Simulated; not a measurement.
Molecular dynamics of Rb$_{2}$GeF$_{6}$

Input:

```yaml
accuracy: low
crystal:
  lattice:
    - [-2.91, 5.040268, 4.79]
    - [5.82, 0.0, 4.79]
    - [5.82, 10.080536, 0.0]
  atoms:
    - { symbol: Rb, position: [0.47435278, 0.15440392, 0.10157812] }
    - { symbol: Rb, position: [0.99591977, 0.30356419, 0.17414772] }
    - { symbol: Ge, position: [-0.04430594, -0.01037355, 0.01216871] }
    - { symbol: F, position: [0.45120137, 0.770083, 0.1812383] }
    - { symbol: F, position: [0.1667703, 0.00482816, 0.04946046] }
    - { symbol: F, position: [0.18512442, -0.0020596, 0.33150086] }
    - { symbol: F, position: [0.00188196, 0.73717321, 0.0315067] }
    - { symbol: F, position: [0.36241992, 0.51317476, 0.90107626] }
    - { symbol: F, position: [0.31326229, 0.46512246, 0.18851056] }
    - { symbol: Rb, position: [0.52182509, 0.21555379, 0.56171066] }
    - { symbol: Rb, position: [1.02883086, 0.38182421, 0.65260199] }
    - { symbol: Ge, position: [-0.00289719, 0.00073246, 0.49523044] }
    - { symbol: F, position: [0.45733337, 0.78757805, 0.67614588] }
    - { symbol: F, position: [0.17772274, 0.06662384, 0.53819448] }
    - { symbol: F, position: [0.09576654, 0.03567281, 0.83877537] }
    - { symbol: F, position: [0.05563561, 0.75258388, 0.56763181] }
    - { symbol: F, position: [0.31879434, 0.45960495, 0.40339661] }
    - { symbol: F, position: [0.32987594, 0.50230991, 0.69790825] }
    - { symbol: Rb, position: [0.00358477, 0.66412415, 0.31324965] }
    - { symbol: Rb, position: [0.46712386, 0.84457985, 0.40857892] }
    - { symbol: Ge, position: [0.50006136, 0.50668417, 0.24014876] }
    - { symbol: F, position: [0.96230484, 0.26289631, 0.4146974] }
    - { symbol: F, position: [0.69513101, 0.5347397, 0.30048231] }
    - { symbol: F, position: [0.69026972, 0.52329192, 0.57468509] }
    - { symbol: F, position: [0.54978708, 0.23906881, 0.29315764] }
    - { symbol: F, position: [0.81487877, 0.96311435, 0.18555646] }
    - { symbol: F, position: [0.84592837, 0.91524115, 0.44244773] }
    - { symbol: Rb, position: [-0.04419602, 0.73059877, 0.82019213] }
    - { symbol: Rb, position: [0.49732878, 0.90384369, 0.8860262] }
    - { symbol: Ge, position: [0.52335073, 0.52928333, 0.73502996] }
    - { symbol: F, position: [0.92648024, 0.22648046, 0.96791117] }
    - { symbol: F, position: [0.72223034, 0.59497808, 0.74723344] }
    - { symbol: F, position: [0.68016198, 0.55027679, 0.0738556] }
    - { symbol: F, position: [0.55348526, 0.25288973, 0.80670618] }
    - { symbol: F, position: [0.79270058, 1.01114963, 0.63696208] }
    - { symbol: F, position: [0.74094589, 0.93966853, 0.98267706] }
basis:
  ecutwfc: 420.0
kpoints:
  mp_grid: { grid: [1, 1, 1] }
hamiltonian:
  xc: lda
scf:
  occupations: { method: fermi_dirac, width: 0.05 }
  lower_state_search: "off"
md:
  timestep: 2
  n_steps: 400
  ensemble: nvt_langevin
  temperature: 800.0
  initial_velocities: maxwell_boltzmann
  seed: 138937
  friction: 0.01
```

Run as:

```bash
$ dft run input.yaml --threads 2 --pin off --max-ram 5120MiB --backend cpu --events-out ev --progress --plain --runs-dir out
```

It goes on from the last frame of an earlier run, with new velocities.

Output, in part (step lines):

```
md step     0: t =     0.00 fs  T =   777.8 K  F+E_penalty+E_count = -61309.74272314 eV  E_kin = 3.619280 eV  (9 SCF iters)
md step     1: t =     2.00 fs  T =   768.2 K  F+E_penalty+E_count = -61309.77809073 eV  E_kin = 3.574794 eV  (8 SCF iters)
md step     2: t =     4.00 fs  T =   759.6 K  F+E_penalty+E_count = -61309.82422442 eV  E_kin = 3.534738 eV  (8 SCF iters)
md step     3: t =     6.00 fs  T =   720.1 K  F+E_penalty+E_count = -61309.86452282 eV  E_kin = 3.350687 eV  (8 SCF iters)
md step     4: t =     8.00 fs  T =   729.3 K  F+E_penalty+E_count = -61309.89005689 eV  E_kin = 3.393783 eV  (8 SCF iters)
md step     5: t =    10.00 fs  T =   728.8 K  F+E_penalty+E_count = -61309.88011514 eV  E_kin = 3.391400 eV  (7 SCF iters)
md step     6: t =    12.00 fs  T =   706.3 K  F+E_penalty+E_count = -61309.83852098 eV  E_kin = 3.286492 eV  (6 SCF iters)
md step     7: t =    14.00 fs  T =   695.4 K  F+E_penalty+E_count = -61309.79719488 eV  E_kin = 3.236013 eV  (7 SCF iters)
[... lines left out ...]
```

The steps, from the saved trajectory:

```json
{"time (fs)": "0", "T (K)": "778", "potential energy less start (eV)": "0.000"}
{"time (fs)": "26", "T (K)": "753", "potential energy less start (eV)": "-0.144"}
{"time (fs)": "52", "T (K)": "777", "potential energy less start (eV)": "-0.186"}
{"time (fs)": "78", "T (K)": "782", "potential energy less start (eV)": "-0.558"}
{"time (fs)": "104", "T (K)": "588", "potential energy less start (eV)": "0.271"}
{"time (fs)": "130", "T (K)": "695", "potential energy less start (eV)": "-0.079"}
{"time (fs)": "156", "T (K)": "652", "potential energy less start (eV)": "0.108"}
{"time (fs)": "182", "T (K)": "748", "potential energy less start (eV)": "0.779"}
{"time (fs)": "208", "T (K)": "646", "potential energy less start (eV)": "1.252"}
{"time (fs)": "234", "T (K)": "681", "potential energy less start (eV)": "0.564"}
{"time (fs)": "260", "T (K)": "677", "potential energy less start (eV)": "0.201"}
{"time (fs)": "286", "T (K)": "548", "potential energy less start (eV)": "0.099"}
{"time (fs)": "312", "T (K)": "745", "potential energy less start (eV)": "-0.466"}
{"time (fs)": "338", "T (K)": "811", "potential energy less start (eV)": "-0.326"}
{"time (fs)": "364", "T (K)": "684", "potential energy less start (eV)": "-0.149"}
{"time (fs)": "390", "T (K)": "734", "potential energy less start (eV)": "0.504"}
{"time (fs)": "416", "T (K)": "723", "potential energy less start (eV)": "0.810"}
{"time (fs)": "442", "T (K)": "608", "potential energy less start (eV)": "0.668"}
{"time (fs)": "468", "T (K)": "783", "potential energy less start (eV)": "0.022"}
{"time (fs)": "494", "T (K)": "802", "potential energy less start (eV)": "0.813"}
{"time (fs)": "520", "T (K)": "866", "potential energy less start (eV)": "0.611"}
{"time (fs)": "546", "T (K)": "817", "potential energy less start (eV)": "0.561"}
{"time (fs)": "572", "T (K)": "820", "potential energy less start (eV)": "0.538"}
{"time (fs)": "598", "T (K)": "588", "potential energy less start (eV)": "1.401"}
{"time (fs)": "624", "T (K)": "666", "potential energy less start (eV)": "1.050"}
{"time (fs)": "650", "T (K)": "804", "potential energy less start (eV)": "0.826"}
{"time (fs)": "676", "T (K)": "744", "potential energy less start (eV)": "-0.086"}
{"time (fs)": "702", "T (K)": "801", "potential energy less start (eV)": "0.218"}
{"time (fs)": "728", "T (K)": "859", "potential energy less start (eV)": "0.214"}
{"time (fs)": "754", "T (K)": "755", "potential energy less start (eV)": "0.725"}
{"time (fs)": "780", "T (K)": "871", "potential energy less start (eV)": "0.815"}
```

All steps were run. A run of 0.8 ps of so small a system gives no equilibrium averages. Limits of this set-up: coarse k mesh, low accuracy level.

Mean squared displacements from the first frame to the last, about the centre of mass: Rb 0.20 Å², Ge 0.08 Å², F 0.35 Å².

Last frame:

```xyz
36
Lattice="-2.9100 5.0403 4.7900 5.8200 0.0000 4.7900 5.8200 10.0805 0.0000" Properties=species:S:1:pos:R:3
Rb 0.263 2.875 3.141
Rb -0.033 6.299 5.830
Ge 0.202 -0.358 0.177
F 4.014 4.187 6.360
F -0.188 1.105 1.230
F 2.063 3.963 1.551
F 4.759 0.372 3.726
F 6.851 10.675 3.842
F 3.053 3.385 3.821
Rb 3.019 7.996 3.259
Rb 2.981 11.711 6.545
Ge 3.116 4.751 0.294
F 7.250 9.408 5.837
F 2.917 6.288 1.256
F 4.570 8.974 1.004
F 7.585 5.261 4.135
F 4.601 5.563 4.132
F 6.191 8.243 4.026
Rb 5.934 3.132 3.465
Rb 6.092 6.529 6.649
Ge 3.058 4.908 4.920
F 1.780 9.401 5.884
F 2.859 6.408 5.968
F 4.775 9.071 6.321
F 1.882 5.702 3.979
F 4.137 5.688 8.709
F 6.275 8.189 9.091
Rb 8.992 8.473 3.279
Rb 8.844 11.418 6.362
Ge 5.816 9.749 4.935
F 4.239 14.208 6.132
F 5.265 11.315 5.552
F 1.457 4.211 5.714
F 4.303 9.875 3.905
F 6.960 10.400 8.576
F 9.192 13.347 8.820
```

Run time: 5 min on 2 threads of AMD EPYC 9R05 (Zen 5), with other jobs on the host, peak memory 0.7 GiB.
